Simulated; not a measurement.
# H2Br (doublet): the correlation ladder at distance Br1–H2 along a hydrogen transfer = 1.967 Å, cc-pVDZ, part 2 of 2

Gaussian basis; cc-pVDZ, core rule «outside noble gas», up to 14 orbitals frozen.

### Step 11. CASSCF and MRCISD+Q, 3 electrons in 3 orbitals

in.yaml reads:

```yaml
crystal:
  periodic: [false, false, false]
  atoms:
    - {symbol: Br, position_ang: [0.000000, 0.000000, -1.590000]}
    - {symbol: H, position_ang: [0.000000, 0.000000, 0.377000]}
    - {symbol: H, position_ang: [0.000000, 0.000000, 1.213000]}
basis:
  gaussian: {orbitals: cc-pVDZ}
magnetization: {spin_polarized: false, initial_magnetization: 1}
correlation: {method: fic_mrcisd_q, electrons: outside_noble_gas, active_space: {window: {electrons: 3, orbitals: 3}}}
```

The run is started by

```console
$ dft run in.yaml --threads 1 --pin off --events-out ev --progress --plain --max-ram 4096MiB --backend cpu
```

The log of the run, cut to the lines that bear on the results:

```text
Functional definition: HF
  name "HF"
  cite "Fock, Z. Phys. 61, 126 (1930) doi:10.1007/BF01340294"
  parent pbe
[...]
401 factors; integrals over basis functions are off by at most 1.7e-3 eV
[...]
mean field -70027.73678914 eV, -2573.4718604960 hartree, gradient 2.1e-6 eV, S^2 0.750000; 6 other end points of the search recorded, 0 dependent functions left out
reference -70027.73678914 eV, -2573.4718604960 hartree; 19, 18 occupied and 18, 19 virtual orbitals, 401 factors
state -70028.33099210 eV, -2573.4936970521 hartree
contracted CI cycle   1: correlation 0.00000000 eV, 0.0000000000 hartree, residual 1.48e1 eV
contracted CI cycle   2: correlation -3.36903044 eV, -0.1238095852 hartree, residual 1.96e0 eV
contracted CI cycle   3: correlation -3.43274341 eV, -0.1261509936 hartree, residual 4.09e-1 eV
contracted CI cycle   4: correlation -3.43538779 eV, -0.1262481727 hartree, residual 9.23e-2 eV
[...]
contracted CI cycle   5: correlation -3.81427944 eV, -0.1401721839 hartree, residual 5.69e-2 eV
contracted CI cycle   6: correlation -3.81436677 eV, -0.1401753933 hartree, residual 1.83e-2 eV
contracted CI cycle   7: correlation -3.81437402 eV, -0.1401756596 hartree, residual 4.28e-3 eV
contracted CI cycle   8: correlation -3.81437434 eV, -0.1401756715 hartree, residual 9.34e-4 eV
contracted CI cycle   9: correlation -3.81437435 eV, -0.1401756720 hartree, residual 2.06e-4 eV
state -70027.90079078 eV, -2573.4778874452 hartree; corrected -70031.97687256 eV, -2573.6276806878 hartree
state -70027.90079078 eV, -2573.4778874452 hartree; corrected -70031.97687256 eV, -2573.6276806878 hartree
the orbitals are reached from a further start. From the first start the search ends at -70028.33099107 eV, -2573.4936970142 hartree
WARN: the results are in doubt because another end's mean lies 0.430 eV lower, and its corrected mean 0.014 eV higher
Total energy: -70031.97687256 eV, -2573.6276806878 hartree
In doubt: another end's mean lies 0.430 eV lower, and its corrected mean 0.014 eV higher
```

Wall time 2 s (1 thread of AMD EPYC 7R13, shared host).

From the report: 4 determinants; active occupations 1.99, 1.00, 0.01. Mind the lines of doubt at the end of the log.

### Step 12. CASSCF and NEVPT2, 3 electrons in 3 orbitals

in.yaml: that of step 11 with these lines changed.

```diff
@@ -9,2 +9,2 @@
 magnetization: {spin_polarized: false, initial_magnetization: 1}
-correlation: {method: fic_mrcisd_q, electrons: outside_noble_gas, active_space: {window: {electrons: 3, orbitals: 3}}}
+correlation: {method: sc_nevpt2, electrons: outside_noble_gas, active_space: {window: {electrons: 3, orbitals: 3}}}
```

Same command.

The log of the run, cut to the lines that bear on the results:

```text
Functional definition: HF
  name "HF"
  cite "Fock, Z. Phys. 61, 126 (1930) doi:10.1007/BF01340294"
  parent pbe
[...]
401 factors; integrals over basis functions are off by at most 1.7e-3 eV
[...]
mean field -70027.73678914 eV, -2573.4718604960 hartree, gradient 2.1e-6 eV, S^2 0.750000; 6 other end points of the search recorded, 0 dependent functions left out
reference -70027.73678914 eV, -2573.4718604960 hartree; 19, 18 occupied and 18, 19 virtual orbitals, 401 factors
state -70028.33099210 eV, -2573.4936970521 hartree
state -70028.33099210 eV, -2573.4936970521 hartree; corrected -70031.39205207 eV, -2573.6061889313 hartree
state -70027.90079078 eV, -2573.4778874452 hartree
state -70027.90079078 eV, -2573.4778874452 hartree; corrected -70031.31678625 eV, -2573.6034229633 hartree
state -70028.33099210 eV, -2573.4936970521 hartree; corrected -70031.39205207 eV, -2573.6061889313 hartree
Total energy: -70031.39205207 eV, -2573.6061889313 hartree
```

Wall time 4.4 s (1 thread of AMD EPYC 7R13, shared host).

From the report: 9 determinants; active occupations 1.97, 1.00, 0.03.

### Step 13. CASSCF and MRCISD+Q, 9 electrons in 6 orbitals

in.yaml: that of step 12 with these lines changed.

```diff
@@ -9,2 +9,2 @@
 magnetization: {spin_polarized: false, initial_magnetization: 1}
-correlation: {method: sc_nevpt2, electrons: outside_noble_gas, active_space: {window: {electrons: 3, orbitals: 3}}}
+correlation: {method: fic_mrcisd_q, electrons: outside_noble_gas, active_space: {window: {electrons: 9, orbitals: 6}, shells: [{species: Br, l: s, shell: 4}, {species: Br, l: p, shell: 4}, {species: H, l: s, shell: 1}]}}
```

The command is unchanged.

The log of the run, cut to the lines that bear on the results:

```text
Functional definition: HF
  name "HF"
  cite "Fock, Z. Phys. 61, 126 (1930) doi:10.1007/BF01340294"
  parent pbe
[...]
645 factors; integrals over basis functions are off by at most 1.6e-7 eV
[...]
mean field -70027.73681212 eV, -2573.4718613407 hartree, gradient 2.0e-6 eV, S^2 0.750000; 6 other end points of the search recorded, 0 dependent functions left out
reference -70027.73681212 eV, -2573.4718613407 hartree; 19, 18 occupied and 18, 19 virtual orbitals, 645 factors
state -70028.35619805 eV, -2573.4946233535 hartree
contracted CI cycle   1: correlation 0.00000000 eV, 0.0000000000 hartree, residual 1.48e1 eV
contracted CI cycle   2: correlation -3.32376007 eV, -0.1221459295 hartree, residual 2.25e0 eV
contracted CI cycle   3: correlation -3.41070608 eV, -0.1253411366 hartree, residual 4.66e-1 eV
contracted CI cycle   4: correlation -3.41445844 eV, -0.1254790334 hartree, residual 9.49e-2 eV
contracted CI cycle   5: correlation -3.41459576 eV, -0.1254840797 hartree, residual 1.79e-2 eV
contracted CI cycle   6: correlation -3.41460048 eV, -0.1254842533 hartree, residual 3.80e-3 eV
contracted CI cycle   7: correlation -3.41460068 eV, -0.1254842605 hartree, residual 8.00e-4 eV
state -70028.35619805 eV, -2573.4946233535 hartree; corrected -70031.96341724 eV, -2573.6271862138 hartree
Total energy: -70031.96341724 eV, -2573.6271862138 hartree
Checks for a lower state left out: starts, orbital_swaps
```

It took 1.9 s on 1 thread of AMD EPYC 7R13, shared host.

From the report: 32 determinants; active occupations 2.00, 2.00, 2.00, 1.97, 1.00, 0.03.

### Step 14. CASSCF and NEVPT2, 9 electrons in 6 orbitals

in.yaml reads:

```yaml
crystal:
  periodic: [false, false, false]
  atoms:
    - {symbol: Br, position_ang: [0.000000, 0.000000, -1.590000]}
    - {symbol: H, position_ang: [0.000000, 0.000000, 0.377000]}
    - {symbol: H, position_ang: [0.000000, 0.000000, 1.213000]}
basis:
  gaussian: {orbitals: cc-pVDZ}
magnetization: {spin_polarized: false, initial_magnetization: 1}
correlation: {method: sc_nevpt2, electrons: outside_noble_gas, active_space: {window: {electrons: 9, orbitals: 6}, shells: [{species: Br, l: s, shell: 4}, {species: Br, l: p, shell: 4}, {species: H, l: s, shell: 1}]}}
```

The command is unchanged.

The log of the run:

```text
Functional definition: HF
  name "HF"
  cite "Fock, Z. Phys. 61, 126 (1930) doi:10.1007/BF01340294"
  parent pbe
  exchange = exact_x
  correlation = 0
645 factors; integrals over basis functions are off by at most 1.6e-7 eV
mean field evaluation 1: about -70027.0629 eV, gradient 6.9e0 eV
mean field evaluation 2: about -70027.0634 eV, gradient 6.9e0 eV
mean field evaluation 4: about -70027.7018 eV, gradient 1.2e0 eV
mean field evaluation 8: about -70027.7368 eV, gradient 1.6e-4 eV
mean field evaluation 16: about -70027.3626 eV, gradient 1.6e-4 eV
mean field evaluation 32: about -70027.7356 eV, gradient 1.9e-1 eV
mean field -70027.73681212 eV, -2573.4718613407 hartree, gradient 2.0e-6 eV, S^2 0.750000; 6 other end points of the search recorded, 0 dependent functions left out
reference -70027.73681212 eV, -2573.4718613407 hartree; 19, 18 occupied and 18, 19 virtual orbitals, 645 factors
state -70028.35619805 eV, -2573.4946233535 hartree
state -70028.35619805 eV, -2573.4946233535 hartree; corrected -70031.06841376 eV, -2573.5942954427 hartree
Total energy: -70031.06841376 eV, -2573.5942954427 hartree
Checks for a lower state left out: starts, orbital_swaps
```

Run time: 1.4 s. Hardware: 1 thread of AMD EPYC 7R13, shared host.

From the report: 32 determinants; active occupations 2.00, 2.00, 2.00, 1.97, 1.00, 0.03.

### Step 15. Natural occupations

Natural occupations of the CASSCF valence state about the gap (report; correlated orbitals 1 to 6): 2.000, 2.000, 1.999, 1.968, 1.001, 0.032. The count of effectively unpaired electrons, Σ n²(2 − n)², is 1.01; a single determinant of this spin has 1.

### Step 16. The ladder

The yardstick is UCCSDTQ, where the cluster series has nearly closed. Rows without a time come out of other runs: HF, MP2 and CCSD of CCSD(T), CCSDT of CCSDT(Q), CASSCF and MRCISD of the multireference runs. The times of RCCSD(T), UCCSD(T) include forces.

Differences are taken before rounding.

```
          method  energy from the lowest RHF (kJ/mol)  from UCCSDTQ (kJ/mol)        time
             RHF                                  0.0                 +407.2            
             UHF                                -13.4                 +393.9            
            RMP2                               -343.5                  +63.7            
            UMP2                               -342.7                  +64.5            
            CISD                               -382.9                  +24.4       1.3 s
           RCCSD                               -401.9                   +5.3            
           UCCSD                               -402.3                   +4.9            
        RCCSD(T)                               -405.9                   +1.3       4.7 s
        UCCSD(T)                               -406.1                   +1.2         5 s
         BCCD(T)                               -405.9                   +1.3         8 s
          RCCSDT                               -406.6                   +0.6            
          UCCSDT                               -406.8                   +0.5            
       RCCSDT(Q)                               -407.0                   +0.2         8 s
       UCCSDT(Q)                               -407.2                    0.0       6.5 s
         RCCSDTQ                               -407.1                   +0.2  25 s (GPU)
         UCCSDTQ                               -407.2                      0  39 s (GPU)
     CASSCF pair                                -57.3                 +349.9            
     NEVPT2 pair                               -352.7                  +54.6       4.4 s
  CASSCF valence                                -59.8                 +347.5            
  NEVPT2 valence                               -321.5                  +85.8       1.4 s
  MRCISD valence                               -389.2                  +18.0            
MRCISD+Q valence                               -407.8                   -0.6       1.9 s
```

Some runs used a GPU and others CPU threads alone; cost is compared among the CPU runs only.

Among the levels timed on like hardware, those that no quicker one beats, quickest first: CISD (1.3 s, +24.4 kJ/mol); MRCISD+Q valence (1.9 s, -0.6 kJ/mol); UCCSDT(Q) (6.5 s, 0.0 kJ/mol).

Not comparable, so not listed: CASSCF and MRCISD+Q, 3 electrons in 3 orbitals (they don't share determinant, frozen orbitals or solution with the rows shown, or repeat one).

### Step 17. Outcome

The summary covers parts 1 to 2.

| quantity | value |
| --- | --- |
| UCCSDTQ below the RHF energy | -4.2207 eV |
| RMP2 from UCCSDTQ | +63.7 kJ/mol |
| UMP2 from UCCSDTQ | +64.5 kJ/mol |
| RCCSD from UCCSDTQ | +5.3 kJ/mol |
| RCCSD(T) from UCCSDTQ | +1.3 kJ/mol |
| UCCSD(T) from UCCSDTQ | +1.2 kJ/mol |
| RCCSDT(Q) from UCCSDTQ | +0.2 kJ/mol |
| UCCSDT(Q) from UCCSDTQ | 0.0 kJ/mol |
| NEVPT2 pair from UCCSDTQ | +54.6 kJ/mol |
| NEVPT2 valence from UCCSDTQ | +85.8 kJ/mol |
| MRCISD+Q valence from UCCSDTQ | -0.6 kJ/mol |
| levels within 1 kcal/mol (43 meV) | RCCSD(T), UCCSD(T), BCCD(T), RCCSDT, UCCSDT, RCCSDT(Q), UCCSDT(Q), RCCSDTQ, MRCISD+Q valence |
| T1 diagnostic | 0.018 |
| effectively unpaired electrons | 1.01 |

In words: RCCSD(T) lands +1.3 kJ/mol from the yardstick (0.3 % of the correlation energy). One determinant dominates. Of the multireference levels listed MRCISD+Q valence comes nearest in total energy (-0.6 kJ/mol), which doesn't show that its space is the better one. These misses are within one basis, not against nature; the frozen cores of restricted and unrestricted runs differ, which can shift their rows.

UCCSDT(Q) reaches 0.0 kJ/mol from the reference in 6.5 s; the quickest level in the cost chart, CISD, takes 1.3 s and misses by 24.4 kJ/mol.
